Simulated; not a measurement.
**Taking charge from the 5s level of Ru in fractions**

Aim: follow energy and eigenvalue as charge leaves the 5s level of Ru bit by bit, and test Janak's theorem, Slater's transition state and the straight-line condition.

The numbers are computed with a radial shooting solver on a logarithmic mesh, Libxc functionals (non-relativistic Kohn-Sham, r2SCAN, spin-polarised, spherical densities, point nucleus; open shells are filled with parallel spins first), except any that are marked as measured or tabulated.

## Step 1: The system

- element: ruthenium (Z = 44)
- charge: 0
- electrons: 44
- configuration: [Kr] 4d7 5s(up 1, down 0)

A shell typed twice in an input gives spin up, then spin down.

## Step 2: Start: [Kr] 4d7 5s(up 1, down 0)

Settings of this run:

```text
Z 44
configuration [Kr] 4d7 5s1 5s0
relativity non-relativistic
functional r2scan,r2scan
spin polarised
nucleus point
```

## Step 3: 0.125 electron removed from 5s

Settings of this run:

```text
Z 44
configuration [Kr] 4d7 5s0.875 5s0
relativity non-relativistic
functional r2scan,r2scan
spin polarised
nucleus point
```

## Step 4: 0.25 electron removed from 5s

Settings of this run:

```text
Z 44
configuration [Kr] 4d7 5s0.75 5s0
relativity non-relativistic
functional r2scan,r2scan
spin polarised
nucleus point
```

## Step 5: 0.375 electron removed from 5s

Settings of this run:

```text
Z 44
configuration [Kr] 4d7 5s0.625 5s0
relativity non-relativistic
functional r2scan,r2scan
spin polarised
nucleus point
```

## Step 6: 0.5 electron removed from 5s

Settings of this run:

```text
Z 44
configuration [Kr] 4d7 5s0.5 5s0
relativity non-relativistic
functional r2scan,r2scan
spin polarised
nucleus point
```

## Step 7: 0.625 electron removed from 5s

Settings of this run:

```text
Z 44
configuration [Kr] 4d7 5s0.375 5s0
relativity non-relativistic
functional r2scan,r2scan
spin polarised
nucleus point
```

## Step 8: 0.75 electron removed from 5s

Settings of this run:

```text
Z 44
configuration [Kr] 4d7 5s0.25 5s0
relativity non-relativistic
functional r2scan,r2scan
spin polarised
nucleus point
```

## Step 9: 0.875 electron removed from 5s

Settings of this run:

```text
Z 44
configuration [Kr] 4d7 5s0.125 5s0
relativity non-relativistic
functional r2scan,r2scan
spin polarised
nucleus point
```

## Step 10: 1 electron removed from 5s

Settings of this run:

```text
Z 44
configuration [Kr] 4d7 5s0 5s0
relativity non-relativistic
functional r2scan,r2scan
spin polarised
nucleus point
```

**Question.** What will these runs give? Wanted: for each run, removed; E − E(0); eigenvalue; E minus straight line.

The runs gave:

```tsv
removed (e)	E − E(0) (eV)	eigenvalue (eV)	E minus straight line (eV)
0	0.000	-4.626	0.000
0.125	0.616	-5.235	-0.282
0.25	1.309	-5.847	-0.487
0.375	2.080	-6.495	-0.614
0.5	2.934	-7.166	-0.658
0.625	3.871	-7.831	-0.619
0.75	4.891	-8.496	-0.496
0.875	5.995	-9.168	-0.290
1	7.183	-9.839	0.000
```

In words: Removing the whole electron costs 7.183 eV, against 4.626 eV from minus the starting eigenvalue. Slater's transition state, half an electron removed, gives 7.166 eV. The trapezoid integral of minus the eigenvalue gives 7.184 eV over the range, against 7.183 eV from the energies (Janak's theorem). The eigenvalue moves by 5.21 eV per electron. E bends below the straight line by 0.66 eV at 0.5 electron removed. NIST lists 7.361 eV (measured) for the ionisation energy of Ru.

**Sources of the measured values.**

From NIST: ionisation energy of Ru 7.3605 eV.

Time and hardware: 9 timed runs behind this took 0.14 to 0.17 s of wall time each (median 0.16 s), on one thread (processor not recorded).
